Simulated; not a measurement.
# Si: symmetry broken, then relaxed and further scans, part 3 of 4

The task, for Si: relax the cell and disturb the structure and relax it again.

DFT r2SCAN, scalar-relativistic, plane waves, PAW.

## 4. The undisturbed cell

input.yaml

```yaml
crystal:
  lattice:
    - [-3.3236145465, 3.3236145465, 3.3236145465]
    - [3.3236145465, -3.3236145465, 3.3236145465]
    - [3.3236145465, 3.3236145465, -3.3236145465]
  atoms:
    - { symbol: Si, position: [0.2013996519, 0.2013996519, 0.2013996519] }
    - { symbol: Si, position: [0.5, 0.0, 0.2986003481] }
    - { symbol: Si, position: [0.2986003481, 0.5, 0.0] }
    - { symbol: Si, position: [0.0, 0.2986003481, 0.5] }
    - { symbol: Si, position: [0.7986003481, 0.7986003481, 0.7986003481] }
    - { symbol: Si, position: [0.5, 0.0, 0.7013996519] }
    - { symbol: Si, position: [0.7013996519, 0.5, 0.0] }
    - { symbol: Si, position: [0.0, 0.7013996519, 0.5] }
basis:
  ecutwfc: 500
kpoints:
  mp_grid: { grid: [8, 8, 8] }
hamiltonian:
  xc: r2scan
scf:
  occupations: { method: gaussian, width: 0.15 }
output:
  forces: true
  stress: true
  eigenvalues: true
  write_density: true
  write_potential: true
  elf: true
  volumetric_format: npy
```

Command:

```bash
dft run input.yaml --threads 2 --pin off --max-ram 5120MiB --backend cpu --events-out ev --progress --plain --runs-dir out
```

What it wrote:

```text
Warning: RAYON_NUM_THREADS=2 ignored (pool sized by the plan → 2); use --threads N
[... 9 set-up lines as earlier in the session ...]
Crystal: 8 atoms, lattice volume = 146.856 Å³
Basis set: ecut = 500 eV, 3781 PW (Γ), exchange–correlation on 180×180×180 points (64 copies of the dense FFT grid, shifted against one another)
Bands: 24, of which v1, the nominal top of the filled ones, is band 16 counted from 1 (15 counted from 0)
[... 2 set-up lines as earlier in the session ...]
k-points: 35 of 512
[... 7 set-up lines as earlier in the session ...]
SCF iter   1: F=—  HF=-5110.964246 eV  |F-HF|=—  |Δ(HF+E_count)|=         —  Δρ=4.90e-3  dr2=3.26e-2  dr2_τ=4.88e-2  ethr=1.77e-3  ⟨swp⟩=6.9  Hψ=4925  notcnv=0
preconditioner: auto → Resta (q_TF=auto, 2.116 Å⁻¹)  ε∞=5.4  [insulator: Δε(μ)=0.192 eV  Ē_g=8.279 eV  σ=0.150 eV  W_gap=0.60  n_scr=18 (ndim 8)  ℏωp=17.3 eV  f_vac=0.000  D(μ)=0.30/eV (n_scr^D=0)  ε∞_Penn≈5.4]
SCF iter   2: F=—  HF=-5111.045046 eV  |F-HF|=—  |Δ(HF+E_count)|=   8.08e-2  Δρ=3.18e-3  dr2=1.28e-2  dr2_τ=3.83e-5  ethr=1.02e-4  ⟨swp⟩=2.0  Hψ=1691  notcnv=0  defer=3
SCF iter   3: F=—  HF=-5111.044767 eV  |F-HF|=—  |Δ(HF+E_count)|=   2.79e-4  Δρ=4.03e-4  dr2=2.12e-4  dr2_τ=6.14e-6  ethr=4.00e-5  ⟨swp⟩=2.7  Hψ=1314  notcnv=0  defer=3
SCF iter   4: F=—  HF=-5111.044922 eV  |F-HF|=—  |Δ(HF+E_count)|=   1.55e-4  Δρ=1.27e-4  dr2=2.17e-5  dr2_τ=1.16e-7  ethr=6.63e-7  ⟨swp⟩=2.2  Hψ=1298  notcnv=0  defer=3
SCF iter   5: F=—  HF=-5111.044974 eV  |F-HF|=—  |Δ(HF+E_count)|=   5.13e-5  Δρ=3.21e-5  dr2=1.26e-6  dr2_τ=1.08e-8  ethr=6.79e-8  ⟨swp⟩=2.0  Hψ=1304  notcnv=0  defer=3
SCF iter   6: F=-5111.044975 eV  HF=-5111.044975 eV  |F-HF|=8.29e-8  |Δ(HF+E_count)|=   1.59e-6  Δρ=8.44e-6  dr2=6.93e-8  dr2_τ=1.07e-9  ethr=3.13e-10  ⟨swp⟩=14.2  Hψ=6790  notcnv=0
SCF 1 converged in 6 iterations: F = -5111.044975 eV  dr2 = 6.93e-8
SCF converged after 6 iterations
Free energy (F): -5111.044975 eV
Harris-Foulkes:  -5111.044975 eV  (|F-HF|=8.29e-8)
Internal energy: -5111.041260 eV  (E = F + TS)
E sigma→0 (E₀):  -5111.043117 eV
Entropy (-TS):   -0.003716 eV (-0.464 meV/atom)
Fermi energy:    7.526117 eV
--- Per-component energies (eV) ---
  E_band       = 58.813524
  E_kinetic    = 323.785302
  E_local      = -139.785709  (includes V_loc(G=0)·N_el)
  E_nonlocal   = 199.177185
  E_hartree    = 38.938149
  E_xc         = -412.435158
  E_vxc        = -398.382454  (∫ρ·V_xc dr)
  E_paw        = -4155.405385  (= ΣΔE_a)
  E_vpaw       = -19.319151  (= ΣTr[D̂ρ^β])
  E_aug_tail   = 0.000037  (compensation charges beyond the density's cutoff)
  E_vtau       = 15.461315  (kinetic-family band-sum trace: ∫τ·v_τ [+ j·A + Jᵃ·Aᵃ] dr)
  E_ewald      = -964.704217
  E_core_change = -0.611464  (= ΣΔE_core)
  E_smearing   = -0.003716  (= −TS)
  E_closure    = -0.000000  (closes the sum)
  Σ components = -5111.044975   (vs F -5111.044975, Δ=0.00e0)
--- Forces (eV/Å), atoms counted from 1 ---
  atom   1  Si     0.00305906     0.00305906     0.00305906
  atom   2  Si    -0.00305906    -0.00305906     0.00305906
  atom   3  Si     0.00305906    -0.00305906    -0.00305906
  atom   4  Si    -0.00305906     0.00305906    -0.00305906
  atom   5  Si    -0.00305906    -0.00305906    -0.00305906
  atom   6  Si     0.00305906     0.00305906    -0.00305906
  atom   7  Si    -0.00305906     0.00305906     0.00305906
  atom   8  Si     0.00305906    -0.00305906     0.00305906
  max |Σ_I F_I| component: 1.86e-17 eV/Å
--- Stress (GPa, compression-positive) ---
        0.018513       0.000000      -0.000000
        0.000000       0.018513       0.000000
        0.000000       0.000000       0.018513
  P = ⅓ Tr σ = 0.0185 GPa (0.185 kbar)
--- Band table (eV; the first three rows and the last of 35) ---
  k-point 0: bands = ["-5.8044", "-1.2293", "-0.9145", "-0.9145", "-0.9145", "0.7731", "0.7731", "0.7731", "2.3017", "2.3017", "3.2847", "3.2847", "3.2847", "5.9449", "5.9449", "6.5334", "9.3627", "9.3627", "9.3627", "11.4384", "11.4384", "11.4384", "13.2526", "13.2526"]
  k-point 1: bands = ["-5.7043", "-1.6100", "-1.2853", "-1.1443", "-0.6728", "0.6212", "0.9559", "1.1595", "2.1849", "2.4943", "3.5652", "3.6494", "3.8242", "5.4988", "5.6963", "6.3358", "9.4350", "9.8106", "9.9266", "10.6891", "10.7792", "11.0827", "12.7339", "13.1802"]
  k-point 2: bands = ["-5.4053", "-2.4601", "-1.6781", "-1.5204", "-0.4338", "0.3195", "1.3057", "1.9529", "2.1670", "3.0737", "4.0937", "4.4166", "4.7127", "4.9705", "4.9960", "6.3404", "9.1225", "9.2496", "9.6790", "10.5188", "10.9052", "11.0235", "11.2828", "12.2214"]
  k-point 34: bands = ["-3.3011", "-3.3011", "-3.3011", "-1.7419", "-1.7419", "-1.7419", "2.0059", "3.6479", "3.6479", "3.6479", "4.7785", "4.7785", "4.7785", "7.0896", "7.5903", "7.5903", "7.5903", "10.5780", "10.6818", "10.6818", "10.6818", "10.7333", "10.7333", "10.7333"]
```

Run time: 14 s. Hardware: 2 threads of Intel Xeon Platinum 8259CL at 2.50GHz (Skylake/Cascade Lake), shared host; peak memory 0.9 GiB.

Axes a, b and c in the maps are those of this run's conventional cell (a, b, c = 6.647, 6.647, 6.647 Å).

Density in a lattice plane of the grid's cell (edges 6.65 and 6.65 Å, at 0.101 of the third edge), which holds Si.

Ten even steps from ' ' (0.06 e/Å³) to '@' (0.53 e/Å³):
```
++++==++**##%%@@**::::++##**--..        ....--==
::::::::--==**##--    ::**++--..        ....::::
....    ..::==++==::::--++==::        ....::::::
::..      ..::==********==::..        ..--====--
--..        ..--++****++--..        ..--++****++
==::..        ..--====--::..      ..::==********
++==::        ....::::::....    ..::==++==::::--
**++--..        ....::::::::::::--==**##--    ::
##**--..        ....--==++++==++**##%%@@**::::++
##++--::          ::--++####****%%@@@@@@%%****##
++==--....        ..--**##++::::**@@%%##**++==++
::::::....        ..--++**::    --##**==--::::::
..::::::....        ::==++--::::==++==::..    ..
::--====--..        ..::==********==::..      ..
--++****++--..        ..--++****++--..        ..
==********==::..      ..::--====--..        ..::
++--::::==++==::..    ....::::::....        ::==
**::    --##**==--::::::::::::....        ..--++
##++::::**@@%%##**++==++++==--....        ..--**
####****%%@@@@@@%%****####++--::          ::--++
```
Columns run along the first of these edges and rows up along the second, over one cell in 24 and 20 even steps from the bottom left corner. Atoms in the plane (fractional): Si at (0.10, 0.10), Si at (0.40, 0.90), Si at (0.60, 0.40), Si at (0.90, 0.60).

ELF in the same plane.

Ten even steps from ' ' (0.06) to '@' (0.95):
```
##**++**%%@@@@@@**::::--**##++--..      ..--++**
++==--==**%%%%##------::==++==::      ..::--====
--::....--++****--::::::--==--..      ::==++++==
--..      --++######**++++--..      ::++######**
++::      ..==##%%%%%%##++::      ..==##%%%%%%##
++--..      ::++######**--..      --++######**++
--==--..      ::==++++==--::....--++****--::::::
==++==::      ..::--====++==--==**%%%%##------::
**##++--..      ..--++**##**++**%%@@@@@@**::::--
####**--..      ..--**####**==++%%@@@@@@%%++==**
##**++--..      ..--++##**--::::**@@@@@@%%**++**
++====--::..      ::==++==::------##%%%%**==--==
--==++++==::      ..--==--::::::--****++--....::
--**######++::      ..--++++**######++--      ..
++##%%%%%%##==..      ::++##%%%%%%##==..      ::
++++**######++--      ..--**######++::      ..--
--::::::--****++--....::--==++++==::      ..--==
==::------##%%%%**==--==++====--::..      ::==++
**--::::**@@@@@@%%**++**##**++--..      ..--++##
##**==++%%@@@@@@%%++==**####**--..      ..--**##
```
Columns run along the first of these edges and rows up along the second, over one cell in 24 and 20 even steps from the bottom left corner. Atoms in the plane (fractional): Si at (0.10, 0.10), Si at (0.40, 0.90), Si at (0.60, 0.40), Si at (0.90, 0.60).

Both are smooth fields of the valence electrons: close to the nuclei they are not physical.

Outside the cores ELF peaks at 0.95 on the Si–Si line, 1.1 Å from Si.

The reference gives a free energy of -5111.0450 eV, pressure 0.02 GPa, largest force 0.005 eV/Å and gap on the mesh none (metal).

## 5. The disturbance

All atoms moved at random, sigma 0.02 Å a component. Displacements in the unstrained cell, with the mean shift removed:

| atom | ux (Å) | uy (Å) | uz (Å) |
| --- | --- | --- | --- |
| Si1 | -0.030 | -0.002 | -0.006 |
| Si2 | -0.019 | 0.016 | 0.020 |
| Si3 | 0.001 | -0.001 | -0.004 |
| Si4 | -0.009 | -0.008 | 0.009 |
| Si5 | 0.028 | -0.040 | -0.029 |
| Si6 | -0.008 | 0.037 | 0.018 |
| Si7 | -0.003 | 0.023 | 0.000 |
| Si8 | 0.041 | -0.025 | -0.007 |

## 6. The disturbed cell, one point

input.yaml

```yaml
crystal:
  lattice:
    - [-3.3236145465, 3.3236145465, 3.3236145465]
    - [3.3236145465, -3.3236145465, 3.3236145465]
    - [3.3236145465, 3.3236145465, -3.3236145465]
  atoms:
    - { symbol: Si, position: [0.2002180562, 0.195935458, 0.1966538084] }
    - { symbol: Si, position: [0.5052839761, 5.16623e-05, 0.2980531706] }
    - { symbol: Si, position: [0.2979452564, 0.4995696423, -3.13075e-05] }
    - { symbol: Si, position: [0.0002287611, 0.2986517029, 0.4975211084] }
    - { symbol: Si, position: [0.7881487111, 0.7983622457, 0.7967302288] }
    - { symbol: Si, position: [0.508191413, 0.0014622598, 0.7057364578] }
    - { symbol: Si, position: [0.7048031126, 0.4994176397, 0.0029633925] }
    - { symbol: Si, position: [-0.0048192866, 0.7065493894, 0.502373141] }
basis:
  ecutwfc: 500
kpoints:
  mp_grid: { grid: [8, 8, 8] }
hamiltonian:
  xc: r2scan
scf:
  occupations: { method: gaussian, width: 0.15 }
output:
  forces: true
  stress: true
  eigenvalues: true
  write_density: true
  write_potential: true
  elf: true
  volumetric_format: npy
```

Command:

```bash
dft run input.yaml --threads 2 --pin off --max-ram 5120MiB --backend cpu --events-out ev --progress --plain --runs-dir out
```

What it wrote (excerpt; [...] marks lines left out):

```text
Warning: RAYON_NUM_THREADS=2 ignored (pool sized by the plan → 2); use --threads N
[...]
[... 3 set-up lines as earlier in the session ...]
[...]
Crystal: 8 atoms, lattice volume = 146.856 Å³
Basis set: ecut = 500 eV, 3781 PW (Γ), exchange–correlation on 180×180×180 points (64 copies of the dense FFT grid, shifted against one another)
[...]
  atom   5  Si    -0.45739119     0.69952928     0.03217680
  atom   6  Si     0.32139636    -0.86625100    -0.22678265
  atom   7  Si     0.07659239    -0.24290642     0.02847497
  atom   8  Si    -0.21013060     0.39138503     0.16275694
[...]
--- Stress (GPa, compression-positive) ---
       -0.115102      -0.196011       0.164096
       -0.196011       0.064414       0.016221
        0.164096       0.016221      -0.699816
  P = ⅓ Tr σ = -0.2502 GPa (-2.502 kbar)
--- Band table (eV; the first three rows and the last of 260) ---
[... band rows left out ...]
[...]
```

Run time: 1.8 min. Hardware: 2 threads of Intel Xeon Platinum 8259CL at 2.50GHz (Skylake/Cascade Lake), shared host; peak memory 1.4 GiB.

Density in a lattice plane of the grid's cell (edges 5.76 and 5.76 Å, at 0.000 of the third edge), which holds Si.

Values in e/Å³, 12 rows by 12 columns:
```
0.44 0.26 0.12 0.07 0.07 0.11 0.16 0.21 0.24 0.28 0.35 0.45
0.22 0.14 0.09 0.09 0.14 0.25 0.30 0.36 0.44 0.38 0.31 0.28
0.12 0.11 0.11 0.16 0.29 0.35 0.12 0.24 0.44 0.29 0.18 0.14
0.09 0.11 0.15 0.22 0.37 0.26 0.10 0.30 0.32 0.15 0.09 0.08
0.09 0.11 0.14 0.19 0.29 0.38 0.50 0.46 0.23 0.10 0.06 0.07
0.09 0.09 0.09 0.12 0.21 0.42 0.58 0.46 0.24 0.13 0.09 0.09
0.09 0.07 0.06 0.09 0.20 0.43 0.50 0.39 0.32 0.20 0.14 0.11
0.09 0.08 0.08 0.14 0.29 0.33 0.10 0.21 0.39 0.24 0.15 0.11
0.12 0.14 0.17 0.26 0.41 0.29 0.11 0.32 0.32 0.17 0.11 0.11
0.23 0.28 0.30 0.34 0.41 0.37 0.30 0.27 0.16 0.09 0.09 0.14
0.45 0.45 0.33 0.26 0.22 0.20 0.16 0.11 0.07 0.07 0.13 0.27
0.60 0.44 0.23 0.12 0.09 0.08 0.09 0.09 0.10 0.13 0.24 0.46
```
Columns run along the first of these edges and rows up along the second, over one cell in 12 and 12 even steps from the bottom left corner. Atoms in the plane (fractional): Si at (0.51, 0.30), Si at (0.51, 0.71).

ELF in the same plane.

Ten even steps from ' ' (0.06) to '@' (0.94):
```
@@@@%%**--..        ..::::--====++++++++**%%@@@@
%%##++--..        ::--++++****####%%####**##%%%%
**++--..      ::--++****++++**%%%%@@%%##********
----::......--++**####++----++##@@@@%%##++======
::::::::::==++##%%%%++--------**%%%%##++--::::::
::::::--==**##%%%%##----==--::++****++--........
..::--==++**##%%##++::::::::==++++==::..      ..
..::--==++****##**++==++**##%%##++--..          
....::----====++++**##@@@@@@@@%%++--..          
............::--++##@@@@@@@@@@##++--::..........
..          ..::++##@@@@@@@@%%**++++====--::::..
..          ..::++######**++====**##****++--::..
..          ::==++**==::::::::==##%%##**++--::::
..........--==**##++::::==----**%%%%##**==--::::
::::::::--++##%%%%##==::--::++##%%##**==::::..::
========++##%%@@@@%%++----==**####++--......::--
**********##%%%%@@%%##**++****++==::      ..--++
%%%%%%##**##########****++++==::..      ..--**##
@@@@@@##**++++++++====----::..        ..--**%%@@
@@@@@@##++--::::..................::::--++##@@@@
```
Columns run along the first of these edges and rows up along the second, over one cell in 24 and 20 even steps from the bottom left corner. Atoms in the plane (fractional): Si at (0.51, 0.30), Si at (0.51, 0.71).

Both are smooth fields of the valence electrons: close to the nuclei they are not physical.

The highest ELF values outside the cores: 0.95 on the Si–Si line, 1.1 Å from Si.

## 7. Breaking the symmetry

All atoms moved at random, sigma 0.4 Å a component. Displacements in the unstrained cell, with the mean shift removed:

| atom | ux (Å) | uy (Å) | uz (Å) |
| --- | --- | --- | --- |
| Si1 | 0.552 | -0.319 | 0.114 |
| Si2 | -0.260 | 0.724 | -0.216 |
| Si3 | -0.201 | -0.031 | 0.472 |
| Si4 | 0.069 | -0.674 | -0.537 |
| Si5 | 0.433 | -0.039 | 0.447 |
| Si6 | -0.061 | -0.457 | -0.152 |
| Si7 | -0.155 | 0.267 | -0.107 |
| Si8 | -0.377 | 0.529 | -0.020 |

## 8. The disturbed cell, one point

input.yaml

```yaml
crystal:
  lattice:
    - [-3.3236145465, 3.3236145465, 3.3236145465]
    - [3.3236145465, -3.3236145465, 3.3236145465]
    - [3.3236145465, 3.3236145465, -3.3236145465]
  atoms:
    - { symbol: Si, position: [0.170609488, 0.301566567, 0.2365188565] }
    - { symbol: Si, position: [0.5764471392, -0.0716006729, 0.3683534869] }
    - { symbol: Si, position: [0.3649459417, 0.5406642096, -0.0349437121] }
    - { symbol: Si, position: [-0.1822128587, 0.2282327618, 0.4089465879] }
    - { symbol: Si, position: [0.8599465542, 0.9310882042, 0.8578642574] }
    - { symbol: Si, position: [0.4083629223, -0.0320703801, 0.6235470762] }
    - { symbol: Si, position: [0.7253790048, 0.4604777737, 0.0167889194] }
    - { symbol: Si, position: [0.0765218084, 0.6416415366, 0.5229245277] }
basis:
  ecutwfc: 500
kpoints:
  mp_grid: { grid: [8, 8, 8] }
hamiltonian:
  xc: r2scan
scf:
  occupations: { method: gaussian, width: 0.15 }
output:
  forces: true
  stress: true
  eigenvalues: true
  write_density: true
  write_potential: true
  elf: true
  volumetric_format: npy
```

Command:

```bash
dft run input.yaml --threads 2 --pin off --max-ram 5120MiB --backend cpu --events-out ev --progress --plain --runs-dir out
```

What it wrote (excerpt; [...] marks lines left out):

```text
Warning: RAYON_NUM_THREADS=2 ignored (pool sized by the plan → 2); use --threads N
[...]
[... 3 set-up lines as earlier in the session ...]
[...]
Crystal: 8 atoms, lattice volume = 146.856 Å³
Basis set: ecut = 500 eV, 3781 PW (Γ), exchange–correlation on 180×180×180 points (64 copies of the dense FFT grid, shifted against one another)
[...]
  atom   5  Si    -3.44314246    -1.87223244    -2.76617253
  atom   6  Si     5.89904696     2.85290004     5.28731885
  atom   7  Si    -0.83183113     0.15485525     0.61535048
  atom   8  Si     0.86408910    -2.36685978    -5.56630699
[...]
--- Stress (GPa, compression-positive) ---
       20.444585       2.954505      10.840196
        2.954505       1.416023       4.797109
       10.840195       4.797109      62.465760
  P = ⅓ Tr σ = 28.1088 GPa (281.088 kbar)
--- Band table (eV; the first three rows and the last of 260) ---
[... band rows left out ...]
[...]
```

It took 1.8 min on 2 threads of Intel Xeon Platinum 8259CL at 2.50GHz (Skylake/Cascade Lake), shared host; peak memory 1.4 GiB.

Density in a lattice plane of the grid's cell (edges 5.76 and 5.76 Å, at 0.928 of the third edge), which holds Si.

Ten even steps from '0' (0.03 e/Å³) to '9' (0.80 e/Å³):
```
431100000000000012333234
431100000000001123321013
421000000111111234310013
321100112222222344421134
211111234443333445433343
111123455433444444444322
001124664212454443332211
001135652013565443321100
001134542136876543221000
000123444579986444321000
000112345789963234321000
000011234577520134421000
000000112454200145421000
000000011233222455310000
000000001233445553210000
000000000123455432100000
000000000112233211000000
110000000011111100001111
221000000000000000112233
321000000000000001123444
```
Columns run along the first of these edges and rows up along the second, over one cell in 24 and 20 even steps from the bottom left corner. Atoms in the plane (fractional): Si at (0.58, 0.37), Si at (0.86, 0.86).

ELF in the same plane.

Ten even steps from ' ' (0.03) to '@' (0.94):
```
**##**==..                  ..::--++++==----==++
**##**--..        ........::--==****++----==--==
####++--......::------======++**####++--++**==++
%%##++--::::==++******++****####%%%%**--====++##
##++------++**####**++++**####%%%%%%##++++**##%%
++==--==++##%%%%##==----++**######%%%%##########
--::--++##%%@@%%++::....==**##############**++==
..::--**%%%%%%**----::::++######********++==::..
  ..--**##%%##==::::--##%%@@%%##******++==::..  
  ..--++####**====**%%@@@@@@##++++******==::    
    ::==++******##@@@@@@@@**::..--++****==::    
    ..::--==++##%%@@@@%%++----::::++##**==::    
        ..::==**%%%%%%++::----::--**##**--..    
          ..::==****++--....::--++****==::      
            ..::--======--====******==::..      
              ..::==++++********++==::..        
::::....        ::--==++++++++==--::..  ......::
====--::        ..::--====----::........::--====
**++==--..        ............    ..::--==++****
##**++--..                      ..::==++++++****
```
Columns run along the first of these edges and rows up along the second, over one cell in 24 and 20 even steps from the bottom left corner. Atoms in the plane (fractional): Si at (0.58, 0.37), Si at (0.86, 0.86).

Both are smooth fields of the valence electrons: close to the nuclei they are not physical.

Maxima of ELF outside the ion cores: 0.95 on the Si–Si line, 1.0 Å from Si; 0.92 between the atoms, 1.0 Å from Si; 0.92 beside Si, off the lines to its neighbours, 1.0 Å from Si.

(Part 3 of 4 ends here.)
